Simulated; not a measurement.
# YSi+ (triplet): inputs that go wrong

3 inputs are run for YSi+ (triplet) as typed; the log has to tell whether the result can be used and what must change.

Method: the settings change from run to run; program: unnamed code, Gaussian basis.

24 further runs of the same task are left out: 12 for a known fault of the program, 6 that didn't finish, 6 set aside as unsound or not needed.

## (1) What is computed

The geometry is a PBE0/def2-TZVP stationary point (not a proven minimum) of the parent state, kept for this charge and spin. No spin-orbit coupling is included. Elements past krypton take def2 core potentials.

2 atoms, charge 1, spin multiplicity 3.

Atoms are counted from 1 here; the program's logs count them from 0.

Bond lengths: Y1–Si2 2.663 Å.

As a file:

```
Y     0.00000    0.00000    0.00000
Si    0.00000    0.00000    2.66300
```

## (2) Attempt 1

Input file in.yaml:

```yaml
crystal:
  periodic: [false, false, false]
  atoms:
    - {symbol: Y, position_ang: [0.000000, 0.000000, 0.000000]}
    - {symbol: Si, position_ang: [0.000000, 0.000000, 2.663000]}
basis:
  gaussian: {orbitals: def2-mTZVP}
total_charge: 1
magnetization: {spin_polarized: true, initial_magnetization: 2}
hamiltonian: {xc: hf}
scf: {lower_state_search: off}
scf: {max_iter: 3}
output: {orbitals: {seedname: orbitals}}
```

Run with:

```sh
$ dft run in.yaml --threads 1 --pin off --events-out ev --progress --plain --max-ram 2393MiB
```

Output:

```text
Error: YAML parse error: error: line 12 column 1: duplicate mapping key: scf, set DuplicateKeyPolicy in Options if acceptable
  --> <input>:12:1
   |
10 | hamiltonian: {xc: hf}
11 | scf: {lower_state_search: off}
12 | scf: {max_iter: 3}
   | ^ duplicate mapping key: scf, set DuplicateKeyPolicy in Options if acceptable
13 | output: {orbitals: {seedname: orbitals}}
   |
```

Wall time 0.03 s (1 thread of AMD EPYC 9R45, shared host).

**Diagnosis.** Nothing was computed: the input was turned down at the start. Its message: «line 12 column 1: duplicate mapping key: scf, set DuplicateKeyPolicy in Options if acceptable» The same key is given twice at one level. What to do: merge the two into one block.

## (3) Attempt 2

Input file in.yaml:

```yaml
crystal:
  periodic: [false, false, false]
  atoms:
    - {symbol: Y, position_ang: [0.000000, 0.000000, 0.000000]}
    - {symbol: Si, position_ang: [0.000000, 0.000000, 2.663000]}
basis:
  gaussian: {orbitals: def2-SVPD}
total_charge: 1
magnetization: {spin_polarized: false, initial_magnetization: 2}
correlation: {active_space: {window: {electrons: 4, orbitals: 4}, states: [{multiplicity: 3, weights: [1, 1]}], root: 5}}
accuracy: high
```

Same command.

Output:

```text
Error: the active space averages no state 5, counted from zero
```

It took 0.03 s on 1 thread of AMD EPYC 9R45, shared host.

Diagnosis: The run was refused. The root asked for lies beyond the states averaged. Fix: average more states or name a lower root.

## (4) Attempt 3

Input file in.yaml:

```yaml
crystal:
  periodic: [false, false, false]
  atoms:
    - {symbol: Y, position_ang: [0.000000, 0.000000, 0.000000]}
    - {symbol: Si, position_ang: [0.000000, 0.000000, 2.663000]}
basis:
  gaussian: {orbitals: def2-SVP}
total_charge: 1
magnetization: {spin_polarized: false, initial_magnetization: 2}
correlation: {method: sc_nevpt2, electrons: outside_noble_gas, active_space: {window: {electrons: 4, orbitals: 4}, states: [{multiplicity: 3, weights: [1, 1, 1, 1, 1, 1, 1, 1, 1, 1, 1, 1, 1, 1, 1, 1, 1, 1, 1, 1, 1, 1, 1, 1, 1, 1, 1, 1, 1, 1]}]}}
scf: {lower_state_search: light}
```

Same command.

Output:

```text
Functional definition: HF
  name "HF"
  cite "Fock, Z. Phys. 61, 126 (1930) doi:10.1007/BF01340294"
  parent pbe
  exchange = exact_x
  correlation = 0
786 factors; integrals over basis functions are off by at most 1.3e-7 eV
mean field evaluation 1: about -8878.3992 eV, gradient 2.1e1 eV
mean field evaluation 2: about -8878.4149 eV, gradient 2.1e1 eV
mean field evaluation 4: about -8881.2274 eV, gradient 3.1e0 eV
mean field evaluation 8: about -8881.3271 eV, gradient 6.0e-1 eV
mean field evaluation 16: about -8881.3433 eV, gradient 9.8e-5 eV
mean field evaluation 32: about -8881.3433 eV, gradient 5.2e-3 eV
mean field evaluation 64: about -8881.2042 eV, gradient 3.0e-6 eV
mean field evaluation 96: about -8880.0470 eV, gradient 8.8e0 eV
mean field evaluation 128: about -8881.2068 eV, gradient 1.1e0 eV
mean field evaluation 160: about -8880.8859 eV, gradient 1.6e0 eV
mean field evaluation 192: about -8880.9445 eV, gradient 8.9e-4 eV
mean field evaluation 224: about -8879.1324 eV, gradient 8.7e0 eV
mean field evaluation 256: about -8880.4598 eV, gradient 4.2e0 eV
mean field evaluation 288: about -8880.6730 eV, gradient 5.1e-1 eV
mean field evaluation 320: about -8881.3010 eV, gradient 1.5e0 eV
mean field -8881.34325504 eV, -326.3833446319 hartree, gradient 2.4e-6 eV, S^2 2.000000; 16 other end points of the search recorded, 0 dependent functions left out
reference -8881.34325504 eV, -326.3833446319 hartree; 13, 11 occupied and 36, 38 virtual orbitals, 786 factors
Error: 30 states are sought, and the space of determinants holds 15 states of this symmetry and spin
```

Run time: 1.6 s. Hardware: 1 thread of AMD EPYC 9R45, shared host.

Diagnosis: The run stopped with an error. The list of states asked for (weights, spin or count) can't be met. To mend it, mend what the message names.

## (5) Summary

```tsv
attempt	level	ended	cause	time
1	HF/def2-mTZVP	refused	the same key is given twice at one level	0.03 s
2	CASSCF(4,4)/def2-SVPD	refused	the root asked for lies beyond the states averaged	0.03 s
3	NEVPT2(4,4)/def2-SVP	stopped by an error	the list of states asked for (weights, spin or count) can't be met	1.6 s
```

2 refused, 1 stopped by an error.
